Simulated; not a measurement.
# Ga: a stretch of c alone

How does Ga answer a stretch of c alone between -4 and +2 %? At each strain the rest of the cell is held and the atoms relax, within the symmetry that is left.

Program: an electronic-structure code. Level of theory: DFT PBEsol, scalar-relativistic, plane waves, PAW. These are calculated values, not measurements.

### 1 The structure to begin with

It takes space group Cmce (No. 64, orthorhombic). The conventional cell has a = 4.432 Å, b = 7.598 Å, c = 4.556 Å, α = 90.00°, β = 90.00°, γ = 90.00°. Around Ga (site symmetry m) lie 7 Ga at 2.49 to 2.75 Å.

As a file:

```
CELL_PARAMETERS angstrom
2.21602 -3.79899 0.00000
2.21602 3.79899 0.00000
0.00000 0.00000 4.55550
ATOMIC_POSITIONS crystal
Ga 0.65570 0.34430 0.41540
Ga 0.84430 0.15570 0.91540
Ga 0.34430 0.65570 0.58460
Ga 0.15570 0.84430 0.08460
```

Source of the structure: the Materials Project (structure only).

### 2 Probe: one point at the start

The input, input.yaml:

```yaml
crystal:
  lattice:
    - [2.2160233304, -3.7989918401, 0.0]
    - [2.2160233304, 3.7989918401, 0.0]
    - [0.0, 0.0, 4.55550353]
  atoms:
    - { symbol: Ga, position: [0.65569572, 0.34430428, 0.41540139] }
    - { symbol: Ga, position: [0.84430428, 0.15569572, 0.91540139] }
    - { symbol: Ga, position: [0.34430428, 0.65569572, 0.58459861] }
    - { symbol: Ga, position: [0.15569572, 0.84430428, 0.08459861] }
basis:
  ecutwfc: 420
kpoints:
  mp_grid: { grid: [6, 6, 4] }
hamiltonian:
  xc: pbesol
scf:
  occupations: { method: gaussian, width: 0.1 }
output:
  forces: true
  stress: true
  eigenvalues: true
```

Started as:

```sh
$ dft run input.yaml --threads 1 --pin off --max-ram 2560MiB --backend cpu --events-out ev --progress --plain --runs-dir out
```

What it wrote (excerpt; [...] marks lines left out):

```text
[...]
SCF converged after 8 iterations
Free energy (F): -14972.863838 eV
[...]
E sigma→0 (E₀):  -14972.862339 eV
Entropy (-TS):   -0.002999 eV (-0.750 meV/atom)
Fermi energy:    9.185857 eV
[...]
--- Forces (eV/Å), atoms counted from 1 ---
  atom   1  Ga     0.00000000    -0.02663506    -0.00180409
  atom   2  Ga     0.00000000     0.02663506    -0.00180409
  atom   3  Ga     0.00000000     0.02663506     0.00180409
  atom   4  Ga     0.00000000    -0.02663506     0.00180409
[...]
--- Stress (GPa, compression-positive) ---
        0.149340       0.000000       0.000000
        0.000000      -0.477357       0.000000
        0.000000       0.000000      -1.201522
  P = ⅓ Tr σ = -0.5098 GPa (-5.098 kbar)
--- Band table (eV; the first three rows and the last of 39) ---
[...]
```

Run time: 4.8 s. Hardware: 1 thread of Arm Neoverse V2, shared host; peak memory 0.35 GiB.

The probe gives pressure -0.5 GPa, largest force 0.03 eV/Å, gap on this mesh none (metal). The gap decides the next run's mesh: 12×12×10 points.

### 3 The relaxation

input.yaml, as its differences from that of step 2:

```diff
@@ -13,3 +13,3 @@
 kpoints:
-  mp_grid: { grid: [6, 6, 4] }
+  mp_grid: { grid: [12, 12, 10] }
 hamiltonian:
@@ -22 +22,6 @@
   eigenvalues: true
+relax:
+  adjacent_minimum: "off"
+  f_tol: 0.005
+  max_steps: 80
+  cell: { stress_tol: 0.05 }
```

Started as:

```sh
$ dft run input.yaml --threads 1 --pin off --max-ram 2560MiB --backend cpu --events-out ev --progress --plain --runs-dir out
```

What it wrote:

```text
Warning: RAYON_NUM_THREADS=1 ignored (pool sized by the plan → 1); use --threads N
Engine: dft, aarch64-unknown-linux-gnu
Pseudopotentials: kind: paw
Pseudopotential: Ga, paw, valence charge 13, recommended cutoff 420 eV (normal), Ga.paw
Functional definition: PBEsol
  exchange = pbesol_x
  correlation = pbesol_c
Crystal: 4 atoms, lattice volume = 76.702 Å³
Basis set: ecut = 420 eV, 1509 PW (Γ), exchange–correlation on 60×60×64 points (8 copies of the dense FFT grid, shifted against one another)
Bands: 32, of which v1, the nominal top of the filled ones, is band 26 counted from 1 (25 counted from 0)
Symmetry: 8 space group operations
Space group: Cmce (ITA 64), of the structure as read, at distance tolerance 4.2e-5 Å
k-points: 258 of 1440
Non-local potential: Ga, projectors of the file, l = 0: 2, l = 1: 2, l = 2: 3, l = 3: 1
PAW form: soft (Blöchl's): semilocal exchange-correlation on the pseudo side does not see the compensation charge
PAW frozen core: Ga, regenerated for the run's functional, and the local potential with it (the file was generated under x = pbe(κ = 0.804, μ = 0.2195149727645171), c = pbe(β = 0.06672455060314922))
PAW one-centre angular grid: Ga, 590 points (default); XC on 64 Gauss nodes
Initial density: superposition of atomic densities (neutral atoms: chi_scale 0, normalization atom), corrected by the library's trained network
Initial wavefunctions: pseudopotential atomic-orbital guess
Functional: x = pbesol(κ = 0.804, μ = 0.12345679012345678), c = pbesol(β = 0.046)
SCF iter   1: F=—  HF=-14972.812783 eV  |F-HF|=—  |Δ(HF+E_count)|=         —  Δρ=1.95e-3  dr2=2.56e-3  ethr=1.77e-3  ⟨swp⟩=5.6  Hψ=31810  notcnv=0
preconditioner: auto → Kerker (q_TF=auto, 2.557 Å⁻¹)  [metal: Δε(μ)=0.032 eV  Ē_g=16.139 eV  σ=0.100 eV  W_gap=0.18  n_scr=20 (ndim 8)  ℏωp=30.6 eV  f_vac=0.005  D(μ)=0.71/eV (n_scr^D=0)]
SCF iter   2: F=—  HF=-14972.808717 eV  |F-HF|=—  |Δ(HF+E_count)|=   4.07e-3  Δρ=1.23e-3  dr2=1.14e-3  ethr=4.92e-6  ⟨swp⟩=2.0  Hψ=15601  notcnv=0
SCF iter   3: F=—  HF=-14972.808574 eV  |F-HF|=—  |Δ(HF+E_count)|=   1.43e-4  Δρ=3.61e-4  dr2=1.99e-4  ethr=2.20e-6  ⟨swp⟩=2.3  Hψ=14416  notcnv=0
SCF iter   4: F=—  HF=-14972.808576 eV  |F-HF|=—  |Δ(HF+E_count)|=   1.95e-6  Δρ=2.88e-4  dr2=7.78e-5  ethr=3.82e-7  ⟨swp⟩=2.0  Hψ=14093  notcnv=0
SCF iter   5: F=—  HF=-14972.808541 eV  |F-HF|=—  |Δ(HF+E_count)|=   3.51e-5  Δρ=2.75e-4  dr2=2.56e-5  ethr=1.50e-7  ⟨swp⟩=2.0  Hψ=14611  notcnv=0
SCF iter   6: F=—  HF=-14972.808528 eV  |F-HF|=—  |Δ(HF+E_count)|=   1.28e-5  Δρ=5.16e-5  dr2=1.17e-6  ethr=4.92e-8  ⟨swp⟩=2.0  Hψ=13048  notcnv=0
SCF iter   7: F=—  HF=-14972.808527 eV  |F-HF|=—  |Δ(HF+E_count)|=   6.94e-7  Δρ=1.57e-5  dr2=1.04e-7  ethr=2.25e-9  ⟨swp⟩=2.0  Hψ=14608  notcnv=0
SCF iter   8: F=-14972.808527 eV  HF=-14972.808527 eV  |F-HF|=5.07e-8  |Δ(HF+E_count)|=   3.37e-8  Δρ=8.49e-6  dr2=2.87e-8  ethr=1.92e-10  ⟨swp⟩=6.9  Hψ=31609  notcnv=0
SCF 1 converged in 8 iterations: F = -14972.808527 eV  dr2 = 2.87e-8
relax step   1: F+E_penalty+E_count = -14972.80852695 eV  Δ(F+E_penalty+E_count) = +0.000e0 eV  max|allowed force component| = 2.632e-2 eV/Å  Δτ_max = 0.0000 Å  P = -0.343 GPa  Ω = 76.702 Å³  (8 SCF iters, dr2 threshold 1.00e-7 eV, accepted)
Crystal: 4 atoms, lattice volume = 76.294 Å³
Initial density: handed on by an earlier stage of this run
Initial wavefunctions: those handed on with the density
iter 1 solved again at ethr=7.01e-7 eV; its pass at ethr=3.10e-3 eV (dr2=3.64e-4 eV) is discarded
SCF iter   1: F=—  HF=-14972.813613 eV  |F-HF|=—  |Δ(HF+E_count)|=         —  Δρ=7.04e-4  dr2=3.78e-4  ethr=7.01e-7  ⟨swp⟩=2.1  Hψ=45258  notcnv=0
preconditioner: auto → Kerker (q_TF=auto, 2.559 Å⁻¹)  [metal: Δε(μ)=0.025 eV  Ē_g=16.210 eV  σ=0.100 eV  W_gap=0.14  n_scr=20 (ndim 8)  ℏωp=30.7 eV  f_vac=0.001  D(μ)=0.68/eV (n_scr^D=0)]
SCF iter   2: F=—  HF=-14972.813559 eV  |F-HF|=—  |Δ(HF+E_count)|=   5.46e-5  Δρ=4.53e-4  dr2=1.71e-4  ethr=7.01e-7  ⟨swp⟩=1.0  Hψ=8256  notcnv=0
SCF iter   3: F=—  HF=-14972.813521 eV  |F-HF|=—  |Δ(HF+E_count)|=   3.73e-5  Δρ=9.60e-5  dr2=4.74e-6  ethr=3.29e-7  ⟨swp⟩=3.0  Hψ=15105  notcnv=0
SCF iter   4: F=—  HF=-14972.813516 eV  |F-HF|=—  |Δ(HF+E_count)|=   5.90e-6  Δρ=4.96e-5  dr2=1.30e-6  ethr=9.11e-9  ⟨swp⟩=2.0  Hψ=14975  notcnv=0
SCF iter   5: F=-14972.813516 eV  HF=-14972.813516 eV  |F-HF|=4.21e-8  |Δ(HF+E_count)|=   2.32e-7  Δρ=1.00e-5  dr2=1.52e-7  ethr=7.69e-10  ⟨swp⟩=5.2  Hψ=35783  notcnv=0
SCF 2 converged in 5 iterations: F = -14972.813516 eV  dr2 = 1.52e-7
relax step   2: F+E_penalty+E_count = -14972.81351574 eV  Δ(F+E_penalty+E_count) = -4.989e-3 eV  max|allowed force component| = 1.448e-2 eV/Å  Δτ_max = 0.0037 Å  P = -0.057 GPa  Ω = 76.294 Å³  energy of the carried Pulay correction = +9.916e-5 eV  (5 SCF iters, dr2 threshold 4.00e-7 eV, accepted)
Crystal: 4 atoms, lattice volume = 76.212 Å³
iter 1 solved again at ethr=2.44e-7 eV; its pass at ethr=3.10e-3 eV (dr2=1.27e-4 eV) is discarded
SCF iter   1: F=—  HF=-14972.814319 eV  |F-HF|=—  |Δ(HF+E_count)|=         —  Δρ=4.80e-4  dr2=1.54e-4  ethr=2.44e-7  ⟨swp⟩=3.0  Hψ=45326  notcnv=0
preconditioner: auto → Kerker (q_TF=auto, 2.560 Å⁻¹)  [metal: Δε(μ)=0.024 eV  Ē_g=16.219 eV  σ=0.100 eV  W_gap=0.14  n_scr=20 (ndim 8)  ℏωp=30.7 eV  f_vac=0.001  D(μ)=0.74/eV (n_scr^D=0)]
SCF iter   2: F=—  HF=-14972.814297 eV  |F-HF|=—  |Δ(HF+E_count)|=   2.23e-5  Δρ=3.02e-4  dr2=7.00e-5  ethr=2.44e-7  ⟨swp⟩=1.0  Hψ=8256  notcnv=0
SCF iter   3: F=—  HF=-14972.814278 eV  |F-HF|=—  |Δ(HF+E_count)|=   1.86e-5  Δρ=4.34e-5  dr2=8.61e-7  ethr=1.35e-7  ⟨swp⟩=2.0  Hψ=9812  notcnv=0
SCF iter   4: F=—  HF=-14972.814278 eV  |F-HF|=—  |Δ(HF+E_count)|=   1.67e-8  Δρ=2.85e-5  dr2=3.51e-7  ethr=5.57e-10  ⟨swp⟩=6.7  Hψ=42705  notcnv=0
SCF iter   5: F=-14972.814278 eV  HF=-14972.814278 eV  |F-HF|=9.13e-10  |Δ(HF+E_count)|=   1.31e-7  Δρ=7.39e-6  dr2=4.65e-8  ethr=5.57e-10  ⟨swp⟩=4.8  Hψ=33523  notcnv=0
SCF 3 converged in 5 iterations: F = -14972.814278 eV  dr2 = 4.65e-8
relax step   3: F+E_penalty+E_count = -14972.81427799 eV  Δ(F+E_penalty+E_count) = -7.622e-4 eV  max|allowed force component| = 4.122e-3 eV/Å  Δτ_max = 0.0037 Å  P = +0.043 GPa  Ω = 76.212 Å³  energy of the carried Pulay correction = +1.191e-4 eV  (5 SCF iters, dr2 threshold 2.90e-7 eV, accepted)
[... 8 lines left out ...]
relax step   4: F+E_penalty+E_count = -14972.81429960 eV  Δ(F+E_penalty+E_count) = -2.161e-5 eV  max|allowed force component| = 1.428e-3 eV/Å  Δτ_max = 0.0007 Å  P = -0.012 GPa  Ω = 76.272 Å³  energy of the carried Pulay correction = +1.045e-4 eV  (4 SCF iters, dr2 threshold 2.17e-8 eV, accepted)
Initial wavefunctions: pseudopotential atomic-orbital guess (no wavefunctions were taken with the density)
iter 1 solved again at ethr=4.48e-7 eV; its pass at ethr=3.10e-3 eV (dr2=2.33e-4 eV) is discarded
SCF iter   1: F=—  HF=-14972.814151 eV  |F-HF|=—  |Δ(HF+E_count)|=         —  Δρ=1.78e-4  dr2=5.50e-7  ethr=4.48e-7  ⟨swp⟩=2.3  Hψ=47306  notcnv=0
preconditioner: auto → Kerker (q_TF=auto, 2.560 Å⁻¹)  [metal: Δε(μ)=0.026 eV  Ē_g=16.216 eV  σ=0.100 eV  W_gap=0.15  n_scr=20 (ndim 8)  ℏωp=30.7 eV  f_vac=0.002  D(μ)=0.73/eV (n_scr^D=0)]
SCF iter   2: F=—  HF=-14972.814182 eV  |F-HF|=—  |Δ(HF+E_count)|=   3.13e-5  Δρ=9.06e-5  dr2=1.65e-7  ethr=1.06e-9  ⟨swp⟩=2.0  Hψ=14847  notcnv=0
SCF iter   3: F=—  HF=-14972.814193 eV  |F-HF|=—  |Δ(HF+E_count)|=   1.10e-5  Δρ=1.08e-5  dr2=3.85e-9  ethr=3.16e-10  ⟨swp⟩=2.0  Hψ=13018  notcnv=0
SCF iter   4: F=—  HF=-14972.814194 eV  |F-HF|=—  |Δ(HF+E_count)|=   1.39e-7  Δρ=1.11e-6  dr2=1.05e-9  ethr=7.41e-12  ⟨swp⟩=2.0  Hψ=14975  notcnv=0
SCF iter   5: F=—  HF=-14972.814194 eV  |F-HF|=—  |Δ(HF+E_count)|=  6.11e-10  Δρ=7.00e-7  dr2=1.23e-10  ethr=2.03e-12  ⟨swp⟩=2.0  Hψ=14843  notcnv=0
SCF iter   6: F=—  HF=-14972.814194 eV  |F-HF|=—  |Δ(HF+E_count)|=  4.71e-10  Δρ=3.40e-7  dr2=4.69e-11  ethr=1.00e-12  ⟨swp⟩=4.2  Hψ=29823  notcnv=0
SCF iter   7: F=-14972.814194 eV  HF=-14972.814194 eV  |F-HF|=5.46e-12  |Δ(HF+E_count)|=  1.82e-12  Δρ=5.69e-8  dr2=1.76e-12  ethr=1.00e-12  ⟨swp⟩=4.0  Hψ=28885  notcnv=0
SCF 5 converged in 7 iterations: F = -14972.814194 eV  dr2 = 1.76e-12
relax step   5: F+E_penalty+E_count = -14972.81419356 eV  Δ(F+E_penalty+E_count) = +1.060e-4 eV  max|allowed force component| = 1.444e-3 eV/Å  Δτ_max = 0.0000 Å  P = -0.012 GPa  Ω = 76.272 Å³  stress off target by 2.10e-2 GPa  SCF on the basis re-selected at this cell (its energy is not comparable with the rows above)  (7 SCF iters)
basis re-selected at this cell: Δ(F+E_penalty+E_count) = +1.060e-4 eV, ΔP = +0.001 GPa vs the last step (what re-selecting the basis moved, of the pressure what is left beyond the Pulay correction that the steps carried, after the strain that the cell walked since its last selection, with what the two solves' SCF thresholds leave and, on support functions, any second-order correction that the steps lacked; it is no measure of the basis error at this ecutwfc). This SCF's stress stands 2.10e-2 GPa from its target on what of the cell is left free (relax.cell.stress_tol is 5.00e-2 GPa) and its largest allowed force component is 1.44e-3 eV/Å (relax.f_tol is 5.00e-3 eV/Å): within both
SCF converged after 7 iterations
Free energy (F): -14972.814194 eV
Harris-Foulkes:  -14972.814194 eV  (|F-HF|=5.46e-12)
Internal energy: -14972.810538 eV  (E = F + TS)
E sigma→0 (E₀):  -14972.812366 eV
Entropy (-TS):   -0.003656 eV (-0.914 meV/atom)
Fermi energy:    9.196206 eV
--- Per-component energies (eV) ---
  E_band       = -170.346573
  E_kinetic    = 462.918212
  E_local      = -7527.709531  (includes V_loc(G=0)·N_el)
  E_nonlocal   = 1695.350690
  E_hartree    = 3530.905654
  E_xc         = -276.077042
  E_vxc        = -234.599858  (∫ρ·V_xc dr)
  E_paw        = -7788.028632  (= ΣΔE_a)
  E_vpaw       = -1628.117037  (= ΣTr[D̂ρ^β])
  E_aug_tail   = -0.000434  (compensation charges beyond the density's cutoff)
  E_ewald      = -5073.621366
  E_core_change = 3.451911  (= ΣΔE_core)
  E_smearing   = -0.003656  (= −TS)
  E_closure    = -0.000000  (closes the sum)
  Σ components = -14972.814194   (vs F -14972.814194, Δ=0.00e0)
--- Forces (eV/Å), atoms counted from 1 ---
  atom   1  Ga    -0.00000000    -0.00144385     0.00112466
  atom   2  Ga     0.00000000     0.00144385     0.00112466
  atom   3  Ga     0.00000000     0.00144385    -0.00112466
  atom   4  Ga    -0.00000000    -0.00144385    -0.00112466
  max |Σ_I F_I| component: 1.39e-17 eV/Å
--- Stress (GPa, compression-positive) ---
       -0.020998       0.000000       0.000000
        0.000000      -0.009019       0.000000
        0.000000       0.000000      -0.005532
  P = ⅓ Tr σ = -0.0118 GPa (-0.118 kbar)
--- Band table (eV; the first three rows and the last of 258) ---
  k-point 0: bands = ["-5.9066", "-5.8967", "-5.8601", "-5.8434", "-5.8242", "-5.7996", "-5.7349", "-5.6791", "-5.6523", "-5.6359", "-5.6262", "-5.6189", "-5.6029", "-5.5639", "-5.5399", "-5.4852", "-5.4314", "-5.4223", "-5.3895", "-5.3100", "-2.0040", "5.0020", "5.4274", "7.4587", "7.5633", "8.4741", "10.1459", "10.2164", "10.3075", "14.4407", "14.6923", "15.9255"]
  k-point 1: bands = ["-5.9026", "-5.9012", "-5.8545", "-5.8486", "-5.8241", "-5.7954", "-5.7373", "-5.7014", "-5.6420", "-5.6358", "-5.6305", "-5.6168", "-5.5916", "-5.5574", "-5.5504", "-5.4757", "-5.4312", "-5.4217", "-5.3905", "-5.3133", "-1.9285", "3.9290", "6.5132", "7.5358", "7.6307", "8.5277", "10.0035", "10.3268", "10.5186", "13.7519", "14.1813", "15.3457"]
  k-point 2: bands = ["-5.9079", "-5.8854", "-5.8591", "-5.8540", "-5.8232", "-5.7907", "-5.7312", "-5.7263", "-5.6695", "-5.6649", "-5.6026", "-5.5883", "-5.5786", "-5.5582", "-5.5528", "-5.4580", "-5.4302", "-5.4209", "-5.3937", "-5.3233", "-1.7018", "2.7440", "7.6916", "7.7646", "7.8328", "8.6806", "9.9606", "10.3429", "10.9301", "12.9373", "13.3558", "14.2024"]
  k-point 257: bands = ["-5.9247", "-5.9247", "-5.8423", "-5.8423", "-5.8257", "-5.8257", "-5.7724", "-5.7724", "-5.6538", "-5.6538", "-5.5695", "-5.5695", "-5.5195", "-5.5195", "-5.5061", "-5.5061", "-5.4185", "-5.4185", "-5.3711", "-5.3711", "1.5596", "1.5596", "3.8122", "3.8122", "7.9233", "7.9233", "8.3005", "8.3005", "16.0353", "16.0353", "17.2953", "17.2953"]
--- Relaxed structure (4 steps of the walk, 4 accepted, 1 SCFs on fresh bases) ---
  F+E_penalty+E_count = -14972.81419356 eV   max|allowed force component| = 1.444e-3 eV/Å   (the final SCF, on the basis selected at the relaxed cell)
  cell:  # Å, volume = 76.2717 Å³
    - [2.2359791769314397, -3.7968255165689757, 0.0]
    - [2.2359791769314397, 3.7968255165689757, 0.0]
    - [0.0, 0.0, 4.492057281532433]
  atoms:
    - { symbol: Ga, position: [0.6559873210267931, 0.34401267897320686, 0.41664007293739447] }
    - { symbol: Ga, position: [0.8440126789732068, 0.1559873210267932, 0.9166400729373946] }
    - { symbol: Ga, position: [0.34401267897320686, 0.6559873210267931, 0.5833599270626056] }
    - { symbol: Ga, position: [0.1559873210267932, 0.8440126789732068, 0.08335992706260556] }
```

Run time: 2.4 min. Hardware: 1 thread of Arm Neoverse V2, shared host; peak memory 0.69 GiB.

Relaxation path:

| step | energy from step 1 (eV/cell) | largest force component (eV/Å) | pressure (GPa) | volume (Å³) |
| --- | --- | --- | --- | --- |
| 1 | 0.0000 | 0.0263 | -0.34 | 76.70 |
| 2 | -0.0050 | 0.0145 | -0.06 | 76.29 |
| 3 | -0.0058 | 0.0041 | 0.04 | 76.21 |
| 4 | -0.0058 | 0.0014 | -0.01 | 76.27 |
| 5 | -0.0057 | 0.0014 | -0.01 | 76.27 |

Step 1 is the start. Step 5 repeats the geometry before it on a plane-wave basis chosen anew for that cell, so its energy need not be comparable with the rows above.

Lengths and angles in the start's conventional setting:

|  | before | after | change |
| --- | --- | --- | --- |
| a (Å) | 4.432 | 4.472 | +0.9 % |
| b (Å) | 7.598 | 7.594 | -0.1 % |
| c (Å) | 4.556 | 4.492 | -1.4 % |
| volume (Å³/atom) | 19.18 | 19.07 | -0.6 % |
| shortest distance (Å) | 2.488 | 2.485 | -0.2 % |
| space group (0.01 Å) | Cmce | Cmce | same |

Forces and stress were held to the start's 8 operations: a distortion of lower symmetry was not tested.

(Continued in part 2 of 3.)
